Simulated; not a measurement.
# Sb (Antimony) (001): surface energy and levels

Aim: for Sb (Antimony), compute energy, relaxation and work function or band edges of the (001) face.

Method: DFT PBE+D3(BJ), scalar-relativistic, plane waves, PAW.

1 further run of the same task is left out (set aside as unsound or not needed).

### Step 1. Starting point

It takes space group R-3m (No. 166, trigonal). The conventional cell has a = 4.323 Å, b = 4.323 Å, c = 11.039 Å, α = 90.00°, β = 90.00°, γ = 120.00°. Sb (site symmetry 3m) has 6 Sb at 2.93 to 3.29 Å as nearest neighbours.

Coordinates:

```xyz
2
Lattice="2.1616 1.2480 3.6797 -2.1616 1.2480 3.6797 0.0000 -2.4960 3.6797" Properties=species:S:1:pos:R:3 pbc="T T T"
Sb    0.0000    0.0000    2.6069
Sb    0.0000    0.0000    8.4322
```

It is the result of an earlier relaxation at this level (volume 29.78 Å³/atom; gap on the mesh: none (metal)).

### Step 2. Bulk reference on the slab's mesh

Input file input.yaml:

```yaml
crystal:
  lattice:
    - [4.3232166427, 0.0, 0.0]
    - [-2.1616083214, 3.7440154387, 0.0]
    - [2.1616083214, 1.2480051462, 3.6796745284]
  atoms:
    - { symbol: Sb, position: [0.5277025523, 0.7638512762, 0.7084461715] }
    - { symbol: Sb, position: [0.4722974477, 0.2361487238, 0.2915538285] }
basis:
  ecutwfc: 420
kpoints:
  mp_grid: { grid: [9, 9, 9] }
hamiltonian:
  xc: pbe
  dispersion: d3bj
scf:
  occupations: { method: gaussian, width: 0.1 }
output:
  forces: true
  stress: true
  eigenvalues: true
  write_density: true
  write_potential: true
  elf: true
  volumetric_format: npy
```

Run with:

```sh
> dft run input.yaml --threads 1 --pin off --max-ram 2560MiB --backend cpu --events-out ev --progress --plain --runs-dir out
```

Standard output, shortened:

```text
[...]
SCF converged after 7 iterations
Free energy (F): -12969.910223 eV
[...]
E sigma→0 (E₀):  -12969.909431 eV
Entropy (-TS):   -0.001584 eV (-0.792 meV/atom)
Fermi energy:    10.255495 eV
[...]
--- Forces (eV/Å), atoms counted from 1 ---
  atom   1  Sb    -0.00000000     0.00000000    -0.01402220
  atom   2  Sb     0.00000000    -0.00000000     0.01402220
[...]
--- Stress (GPa, compression-positive) ---
        0.016068       0.000000       0.000000
        0.000000       0.016068      -0.000000
        0.000000      -0.000000       0.085188
  P = ⅓ Tr σ = 0.0391 GPa (0.391 kbar)
--- Band table (eV; the first three rows and the last of 85) ---
  k-point 0: bands = ["-19.1731", "-19.1731", "-19.0857", "-19.0857", "-19.0648", "-18.9748", "-18.9748", "-18.9681", "-18.8925", "-18.8925", "-2.4807", "5.5551", "8.2917", "8.4395", "8.4395", "12.6302", "13.0971", "13.0971", "15.2611"]
[...]
```

It took 12 s on 1 thread of AMD EPYC (Zen 3), shared host; peak memory 0.39 GiB.

Bulk reference and slab share their plane, in-plane mesh and smearing. Its energy with the smearing taken to zero: -6484.9547 eV/atom.

### Step 3. Cutting the (001) slab

Planes are indexed in the bulk's conventional cell (R-3m (No. 166)), a = 4.323 Å, b = 4.323 Å, c = 11.039 Å, α = 90.00°, β = 90.00°, γ = 120.00°.

The slab is a (001) slab, 5.2 Å thick as cut, with 15 Å of vacuum; its outer planes are Sb (top) and Sb (bottom).

The slab as cut. Layers, bottom to top:

| plane | atoms per cell | height over the lowest (Å) |
| --- | --- | --- |
| 1 | Sb | 0.00 |
| 2 | Sb | 1.53 |
| 3 | Sb | 3.68 |
| 4 | Sb | 5.21 |

### Step 4. The slab as cut, atoms at the bulk's places

A dipole layer in the vacuum cancels the field that periodic copies would set up if the slab's two faces differ.

Input file input.yaml:

```yaml
crystal:
  lattice:
    - [4.3232166427, 0.0, 0.0]
    - [-2.1616083214, 3.7440154387, 0.0]
    - [0.0, 0.0, 20.2137026638]
  atoms:
    - { symbol: Sb, position: [0.3333333333, 0.6666666667, 0.3710354369] }
    - { symbol: Sb, position: [0.6666666667, 0.3333333333, 0.4469259435] }
    - { symbol: Sb, position: [0.0, 0.0, 0.5530740565] }
    - { symbol: Sb, position: [0.3333333333, 0.6666666667, 0.6289645631] }
basis:
  ecutwfc: 420
kpoints:
  mp_grid: { grid: [9, 9, 1] }
hamiltonian:
  xc: pbe
  dispersion: d3bj
scf:
  occupations: { method: gaussian, width: 0.1 }
output:
  forces: true
  stress: true
  eigenvalues: true
  write_density: true
  write_potential: true
  elf: true
  volumetric_format: npy
efield:
  axis: 3
  dipole_correction: true
```

Run with:

```sh
> dft run input.yaml --threads 1 --pin off --max-ram 2560MiB --backend cpu --events-out ev --progress --plain --runs-dir out
```

Standard output, shortened:

```text
Warning: RAYON_NUM_THREADS=1 ignored (pool sized by the plan → 1); use --threads N
[...]
Pseudopotentials: kind: paw
Pseudopotential: Sb, paw, valence charge 15, recommended cutoff 420 eV (normal), Sb.paw
Functional definition: PBE
[...]
Crystal: 4 atoms, lattice volume = 327.183 Å³
Basis set: ecut = 420 eV, 6409 PW (Γ), exchange–correlation on 60×60×288 points (8 copies of the dense FFT grid, shifted against one another)
Bands: 36, of which v1, the nominal top of the filled ones, is band 30 counted from 1 (29 counted from 0)
Symmetry: 6 space group operations
k-points: 12 of 81 (time reversal used)
[...]
SCF iter   1: F=—  HF=-25938.973796 eV  |F-HF|=—  |Δ(HF+E_count)|=         —  Δρ=1.25e-3  dr2=1.59e-2  ethr=1.77e-3  p=0.000 e·Å  D=6.50e-14 V/Å  ΔV_dip=-0.00 eV  dr2_dipole=2.01e-7  V_vac-E_F(+/−)=4.31/4.31 eV  ⟨swp⟩=9.0  Hψ=2017  notcnv=0
[...]
WARN: The output density's exchange-correlation potential varies sharply where the density is thin. Do not read a vacuum level from v_tot or v_xc, or from such a field of the output density. On a cell that repeats whose density bears no net charge and no dipole along the vacuum's axis use [...]
SCF converged after 8 iterations
Free energy (F): -25938.972036 eV
[...]
E sigma→0 (E₀):  -25938.970982 eV
Entropy (-TS):   -0.002108 eV (-0.527 meV/atom)
Fermi energy:    0.966078 eV
Dipole field:    D = 0.000044 V/Å  (p = 0.000080 e·Å, saw-weighted, corrected)
Work function:   Φ+ = 4.2931 eV   Φ− = 4.2940 eV
Levels:          The Fermi level and band energies are counted from a zero that moves with the ramp; work functions are not
[...]
--- Forces (eV/Å), atoms counted from 1 ---
  atom   1  Sb    -0.00000000     0.00000000    -0.00295957
  atom   2  Sb     0.00000000     0.00000000    -0.14572700
  atom   3  Sb     0.00000000    -0.00000000     0.14572772
  atom   4  Sb     0.00000000    -0.00000000     0.00295802
[...]
--- Stress (GPa, compression-positive) ---
       -0.951621       0.000000      -0.000000
        0.000000      -0.951621       0.000000
        0.000000       0.000000       0.153485
  P = ⅓ Tr σ = -0.5833 GPa (-5.833 kbar)
--- Band table (eV; the first three rows and the last of 12) ---
[...]
```

Wall time 41 s (1 thread of AMD EPYC (Zen 3), shared host); peak memory 0.49 GiB.

From the log: work function 4.29 eV; gap on the mesh 0.12 eV, too small against the smearing to count.

Density in a lattice plane of the grid's cell (edges 4.32 and 20.21 Å, at 0.667 of the third edge), which holds Sb.

Ten even steps from ' ' (0.00 e/Å³) to '@' (7.71 e/Å³):
```
            
            
            
            
            
            
  ..@@..    
    ==      
            
            
            
    ==      
  ..@@..    
            
            
            
            
            
            
            
```
Columns run along the first of these edges and rows up along the second, over one cell in 6 and 20 even steps from the bottom left corner. Atoms in the plane (fractional): Sb at (0.33, 0.37), Sb at (0.33, 0.63).

ELF in the same plane.

Ten even steps from ' ' (0.00) to '@' (0.82):
```
            
            
            
            
  ==**++    
==@@@@@@==  
**==  ==++..
**==..--**==
++==----++==
::      ::==
++----======
**--..--**==
**==  ==++..
==@@@@@@==  
  ==**++    
            
            
            
            
            
```
Columns run along the first of these edges and rows up along the second, over one cell in 6 and 20 even steps from the bottom left corner. Atoms in the plane (fractional): Sb at (0.33, 0.37), Sb at (0.33, 0.63).

Both are smooth fields of the valence electrons: close to the nuclei they are not physical.

Maxima of ELF outside the ion cores: 0.85 beside Sb, off the lines to its neighbours, 1.6 Å from Sb; 0.69 on the Sb–Sb line, 1.4 Å from Sb.

(Continued in part 2 of 2.)
